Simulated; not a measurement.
# CO2: under pressure, part 2 of 4

This session takes CO2 and sets out to put it under pressure.

DFT PBE+D3(BJ), scalar-relativistic, plane waves, PAW.

## 3. The cell under 9 GPa

What is minimised here is the enthalpy; the energy can go up as the cell is squeezed.

File input.yaml:

```yaml
crystal:
  lattice:
    - [2.3923934174, -2.183538221, 0.0]
    - [2.3923934174, 2.183538221, 0.0]
    - [0.0, 0.0, 6.0542720922]
  atoms:
    - { symbol: C, position: [0.0, 0.0, 0.0] }
    - { symbol: C, position: [0.5, 0.5, 0.5] }
    - { symbol: O, position: [0.7861926494, 0.2138073506, 0.8852321836] }
    - { symbol: O, position: [0.2138073506, 0.7861926494, 0.1147678164] }
    - { symbol: O, position: [0.7138073506, 0.2861926494, 0.3852321836] }
    - { symbol: O, position: [0.2861926494, 0.7138073506, 0.6147678164] }
basis:
  ecutwfc: 420
kpoints:
  mp_grid: { grid: [6, 6, 4] }
hamiltonian:
  xc: pbe
  dispersion: d3bj
scf:
  occupations: { method: gaussian, width: 0.1 }
output:
  forces: true
  stress: true
  eigenvalues: true
relax:
  adjacent_minimum: "off"
  f_tol: 0.05
  max_steps: 60
  cell: { stress_tol: 0.3, p_target: 9.0 }
```

Command:

```sh
dft run input.yaml --threads 4 --pin off --max-ram 10240MiB --backend cpu --events-out ev --progress --plain --runs-dir out
```

The log of the run:

```text
Warning: RAYON_NUM_THREADS=4 ignored (pool sized by the plan → 4); use --threads N
Engine: dft, aarch64-unknown-linux-gnu
Pseudopotentials: kind: paw
Pseudopotential: C, paw, valence charge 4, recommended cutoff 420 eV (normal), C.paw
Pseudopotential: O, paw, valence charge 6, recommended cutoff 420 eV (normal), O.paw
Functional definition: PBE
  parameter kappa = 0.804
  parameter beta = 0.06672455060314922
  exchange = pbe_x(kappa = kappa, mu = beta*pi^2/3)
  correlation = pbe_c(beta = beta)
Crystal: 6 atoms, lattice volume = 63.254 Å³
Basis set: ecut = 420 eV, 1245 PW (Γ), exchange–correlation on 48×48×90 points (8 copies of the dense FFT grid, shifted against one another)
Bands: 22, of which v1, the nominal top of the filled ones, is band 16 counted from 1 (15 counted from 0)
Symmetry: 8 space group operations
Space group: Cmce (ITA 64), of the structure as read, at distance tolerance 4.0e-5 Å
k-points: 39 of 144
Non-local potential: C, projectors of the file, l = 0: 2, l = 1: 2, l = 2: 1
Non-local potential: O, projectors of the file, l = 0: 2, l = 1: 2, l = 2: 1
PAW form: soft (Blöchl's): semilocal exchange-correlation on the pseudo side does not see the compensation charge
PAW one-centre angular grid: C, 110 points (default); XC on 64 Gauss nodes
PAW one-centre angular grid: O, 110 points (default); XC on 64 Gauss nodes
Initial density: superposition of atomic densities (neutral atoms: chi_scale 0, normalization atom), corrected by the library's trained network
Initial wavefunctions: pseudopotential atomic-orbital guess
Functional: x = pbe(κ = 0.804, μ = 0.2195149727645171), c = pbe(β = 0.06672455060314922)
SCF iter   1: F=—  HF=-2769.650943 eV  |F-HF|=—  |Δ(HF+E_count)|=         —  Δρ=6.90e-3  dr2=1.93e-2  ethr=1.77e-3  ⟨swp⟩=5.8  Hψ=4161  notcnv=0
preconditioner: auto → none  [insulator: Δε(μ)=6.161 eV  Ē_g=16.450 eV  σ=0.100 eV  W_gap=1.00  n_scr=16 (ndim 8)  ℏωp=26.4 eV  f_vac=0.007  D(μ)=0.00/eV (n_scr^D=0)  ε∞_Penn≈3.6]
SCF iter   2: F=—  HF=-2769.649492 eV  |F-HF|=—  |Δ(HF+E_count)|=   1.45e-3  Δρ=2.44e-3  dr2=1.88e-3  ethr=6.03e-5  ⟨swp⟩=2.2  Hψ=1545  notcnv=0
SCF iter   3: F=—  HF=-2769.650176 eV  |F-HF|=—  |Δ(HF+E_count)|=   6.84e-4  Δρ=3.83e-4  dr2=2.24e-5  ethr=5.89e-6  ⟨swp⟩=2.2  Hψ=1338  notcnv=0
SCF iter   4: F=—  HF=-2769.650225 eV  |F-HF|=—  |Δ(HF+E_count)|=   4.93e-5  Δρ=7.56e-5  dr2=1.10e-6  ethr=7.00e-8  ⟨swp⟩=2.5  Hψ=1503  notcnv=0
iter 5 did not close the SCF: its close was put off for the readings that it lacked (scf_convergence_deferred on its scf_iter line)
SCF iter   5: F=-2769.650227 eV  HF=-2769.650227 eV  |F-HF|=1.71e-8  |Δ(HF+E_count)|=   1.84e-6  Δρ=8.54e-6  dr2=1.31e-8  ethr=3.44e-9  ⟨swp⟩=2.0  Hψ=1339  notcnv=0
SCF iter   6: F=-2769.650227 eV  HF=-2769.650227 eV  |F-HF|=4.75e-10  |Δ(HF+E_count)|=   1.86e-8  Δρ=1.35e-6  dr2=3.65e-10  ethr=4.10e-11  ⟨swp⟩=5.5  Hψ=3535  notcnv=0
SCF 1 converged in 6 iterations: F = -2769.650227 eV  dr2 = 3.65e-10
relax step   1: F+E_penalty+E_count = -2769.65022729 eV  Δ(F+E_penalty+E_count) = +0.000e0 eV  max|allowed force component| = 7.108e-3 eV/Å  Δτ_max = 0.0000 Å  P = +8.887 GPa  Ω = 63.254 Å³  (6 SCF iters, dr2 threshold 1.00e-7 eV, accepted)
Initial density: handed on by an earlier stage of this run
Initial wavefunctions: pseudopotential atomic-orbital guess (no wavefunctions were taken with the density)
iter 1 solved again at ethr=7.15e-8 eV; its pass at ethr=3.10e-3 eV (dr2=2.29e-5 eV) is discarded
SCF iter   1: F=—  HF=-2769.650250 eV  |F-HF|=—  |Δ(HF+E_count)|=         —  Δρ=1.70e-6  dr2=7.89e-10  ethr=7.15e-8  ⟨swp⟩=3.7  Hψ=6624  notcnv=0
eigensolver tolerance schedule: the retry pair's looser diagonalisation over-reported the residual by 29022.76 of it (diagonalisation noise at 2.03 of the residual, at the tolerance the schedule requests for it); recorded, not acted on — ethr = c·dr2/N_el stays at c = 1.0e-1
preconditioner: auto → none  [insulator: Δε(μ)=6.211 eV  Ē_g=16.470 eV  σ=0.100 eV  W_gap=1.00  n_scr=16 (ndim 8)  ℏωp=26.4 eV  f_vac=0.005  D(μ)=0.00/eV (n_scr^D=0)  ε∞_Penn≈3.6]
SCF iter   2: F=—  HF=-2769.650227 eV  |F-HF|=—  |Δ(HF+E_count)|=   2.26e-5  Δρ=9.26e-7  dr2=1.31e-10  ethr=2.46e-12  ⟨swp⟩=4.2  Hψ=2271  notcnv=0
iter 3 did not close the SCF: its close was put off for the readings that it lacked (scf_convergence_deferred on its scf_iter line)
SCF iter   3: F=-2769.650227 eV  HF=-2769.650227 eV  |F-HF|=8.55e-11  |Δ(HF+E_count)|=  1.97e-10  Δρ=4.59e-7  dr2=2.89e-11  ethr=1.00e-12  ⟨swp⟩=1.0  Hψ=858  notcnv=0
iter 4 did not close the SCF: its close was put off for the readings that it lacked (scf_convergence_deferred on its scf_iter line)
SCF iter   4: F=-2769.650227 eV  HF=-2769.650227 eV  |F-HF|=9.09e-13  |Δ(HF+E_count)|=  9.28e-11  Δρ=5.77e-8  dr2=7.19e-13  ethr=1.00e-12  ⟨swp⟩=1.2  Hψ=924  notcnv=0
iter 5 did not close the SCF: its close was put off for the readings that it lacked (scf_convergence_deferred on its scf_iter line)
SCF iter   5: F=-2769.650227 eV  HF=-2769.650227 eV  |F-HF|=4.55e-13  |Δ(HF+E_count)|=    0.00e0  Δρ=2.84e-8  dr2=2.02e-13  ethr=1.00e-12  ⟨swp⟩=1.0  Hψ=858  notcnv=0
iter 6 did not close the SCF: its close was put off for the readings that it lacked (scf_convergence_deferred on its scf_iter line)
SCF iter   6: F=-2769.650227 eV  HF=-2769.650227 eV  |F-HF|=0.00e0  |Δ(HF+E_count)|=    0.00e0  Δρ=9.99e-9  dr2=1.90e-14  ethr=1.00e-12  ⟨swp⟩=1.0  Hψ=858  notcnv=0
SCF iter   7: F=-2769.650227 eV  HF=-2769.650227 eV  |F-HF|=1.36e-12  |Δ(HF+E_count)|=  9.09e-13  Δρ=2.80e-9  dr2=2.39e-15  ethr=1.00e-12  ⟨swp⟩=1.2  Hψ=1878  notcnv=0
SCF 2 converged in 7 iterations: F = -2769.650227 eV  dr2 = 2.39e-15
relax step   2: F+E_penalty+E_count = -2769.65022729 eV  Δ(F+E_penalty+E_count) = -1.041e-10 eV  max|allowed force component| = 7.096e-3 eV/Å  Δτ_max = 0.0000 Å  P = +8.887 GPa  Ω = 63.254 Å³  stress off target by 1.44e-1 GPa  SCF on the basis re-selected at this cell (its energy is not comparable with the rows above)  (7 SCF iters)
basis re-selected at this cell: Δ(F+E_penalty+E_count) = -1.041e-10 eV, ΔP = +0.000 GPa vs the last step (what re-selecting the basis moved, of the pressure what is left beyond the Pulay correction that the steps carried, after the strain that the cell walked since its last selection, with what the two solves' SCF thresholds leave and, on support functions, any second-order correction that the steps lacked; it is no measure of the basis error at this ecutwfc). This SCF's stress stands 1.44e-1 GPa from its target on what of the cell is left free (relax.cell.stress_tol is 3.00e-1 GPa) and its largest allowed force component is 7.10e-3 eV/Å (relax.f_tol is 5.00e-2 eV/Å): within both
SCF converged after 7 iterations
Free energy (F): -2769.650227 eV
Harris-Foulkes:  -2769.650227 eV  (|F-HF|=1.36e-12)
Internal energy: -2769.650227 eV  (E = F + TS)
E sigma→0 (E₀):  -2769.650227 eV
Fermi energy:    4.258955 eV
--- Per-component energies (eV) ---
  E_band       = -213.100800
  E_kinetic    = 876.551355
  E_local      = -1963.762954  (includes V_loc(G=0)·N_el)
  E_nonlocal   = 250.859701
  E_hartree    = 634.065694
  E_xc         = -384.663085
  E_vxc        = -486.421137  (∫ρ·V_xc dr)
  E_paw        = -832.499648  (= ΣΔE_a)
  E_vpaw       = -158.469024  (= ΣTr[D̂ρ^β])
  E_aug_tail   = 0.009871  (compensation charges beyond the density's cutoff)
  E_ewald      = -1349.593188
  E_disp       = -0.617974  (pairwise vdW)
  E_smearing   = -0.000000  (= −TS)
  E_closure    = 0.000000  (closes the sum)
  Σ components = -2769.650227   (vs F -2769.650227, Δ=0.00e0)
--- Forces (eV/Å), atoms counted from 1 ---
  atom   1  C     -0.00000000    -0.00000000    -0.00000000
  atom   2  C      0.00000000     0.00000000    -0.00000000
  atom   3  O     -0.00000000    -0.00709592     0.00468180
  atom   4  O      0.00000000     0.00709592    -0.00468180
  atom   5  O      0.00000000     0.00709592     0.00468180
  atom   6  O     -0.00000000    -0.00709592    -0.00468180
  max |Σ_I F_I| component: 8.67e-19 eV/Å
--- Stress (GPa, compression-positive) ---
        8.866442       0.000000       0.000000
        0.000000       8.856150       0.000000
        0.000000       0.000000       8.939050
  P = ⅓ Tr σ = 8.8872 GPa (88.872 kbar)
--- Band table (eV; the first three rows and the last of 39) ---
  k-point 0: bands = ["-20.3347", "-19.9017", "-18.8521", "-18.6321", "-4.9948", "-4.5549", "-4.5209", "-3.3497", "-2.3365", "-2.2738", "-2.2220", "-2.1547", "-0.4680", "-0.4556", "0.1610", "0.1943", "7.3644", "8.1255", "8.2006", "8.4174", "9.9611", "11.3797"]
  k-point 1: bands = ["-20.2816", "-19.9795", "-18.8056", "-18.6541", "-5.0379", "-4.7056", "-4.2010", "-3.2894", "-2.4331", "-2.3472", "-2.3146", "-2.1873", "-0.3626", "-0.3598", "0.0978", "0.0983", "7.5115", "8.2531", "8.2532", "8.7172", "9.6803", "10.7473"]
  k-point 2: bands = ["-20.1419", "-20.1419", "-18.7185", "-18.7185", "-4.9427", "-4.9427", "-3.6013", "-3.6013", "-2.5082", "-2.5082", "-2.2563", "-2.2563", "-0.1321", "-0.1321", "-0.1149", "-0.1149", "7.8737", "7.8737", "8.9495", "8.9495", "9.6438", "9.6438"]
  k-point 38: bands = ["-19.6075", "-19.6075", "-18.9122", "-18.9122", "-5.3505", "-5.3505", "-4.5536", "-4.5536", "-3.3934", "-3.3934", "-3.1274", "-3.1274", "-0.0899", "-0.0899", "0.5905", "0.5905", "9.4180", "9.4180", "10.1752", "10.1752", "12.7911", "12.7911"]
--- Relaxed structure (1 steps of the walk, 1 accepted, 1 SCFs on fresh bases) ---
  F+E_penalty+E_count = -2769.65022729 eV   max|allowed force component| = 7.096e-3 eV/Å   (the final SCF, on the basis selected at the relaxed cell)
  cell:  # Å, volume = 63.2536 Å³
    - [2.3923934174, -2.183538221, 0.0]
    - [2.3923934174, 2.183538221, 0.0]
    - [0.0, 0.0, 6.0542720922]
  atoms:
    - { symbol: C, position: [0.0, 0.0, 0.0] }
    - { symbol: C, position: [0.49999999999999994, 0.49999999999999994, 0.5] }
    - { symbol: O, position: [0.7861926493999999, 0.2138073506, 0.8852321836] }
    - { symbol: O, position: [0.2138073506, 0.7861926493999999, 0.1147678164] }
    - { symbol: O, position: [0.7138073506, 0.28619264939999994, 0.3852321836] }
    - { symbol: O, position: [0.28619264939999994, 0.7138073506, 0.6147678164] }
```

It took 3.6 s on 4 threads of Arm Neoverse N1, shared host; peak memory 0.36 GiB.

Relaxation path:

| step | energy from step 1 (eV/cell) | largest force component (eV/Å) | pressure (GPa) | volume (Å³) |
| --- | --- | --- | --- | --- |
| 1 | 0.0000 | 0.0071 | 8.89 | 63.25 |
| 2 | 0.0000 | 0.0071 | 8.89 | 63.25 |

Step 1 is the start. Step 2 repeats the geometry before it on a plane-wave basis chosen anew for that cell, so its energy need not be comparable with the rows above.

Lengths and angles in the start's conventional setting:

«Before» is this run's own start.

|  | before | after | change |
| --- | --- | --- | --- |
| a (Å) | 4.785 | 4.785 | 0.0 % |
| b (Å) | 4.367 | 4.367 | 0.0 % |
| c (Å) | 6.054 | 6.054 | 0.0 % |
| volume (Å³/atom) | 10.54 | 10.54 | 0.0 % |
| shortest distance (Å) | 1.164 | 1.164 | 0.0 % |
| space group (0.01 Å) | Cmce | Cmce | same |

The run keeps the 8 symmetry operations of the start, so it could not have lowered the symmetry.

(Continued in part 3 of 4.)
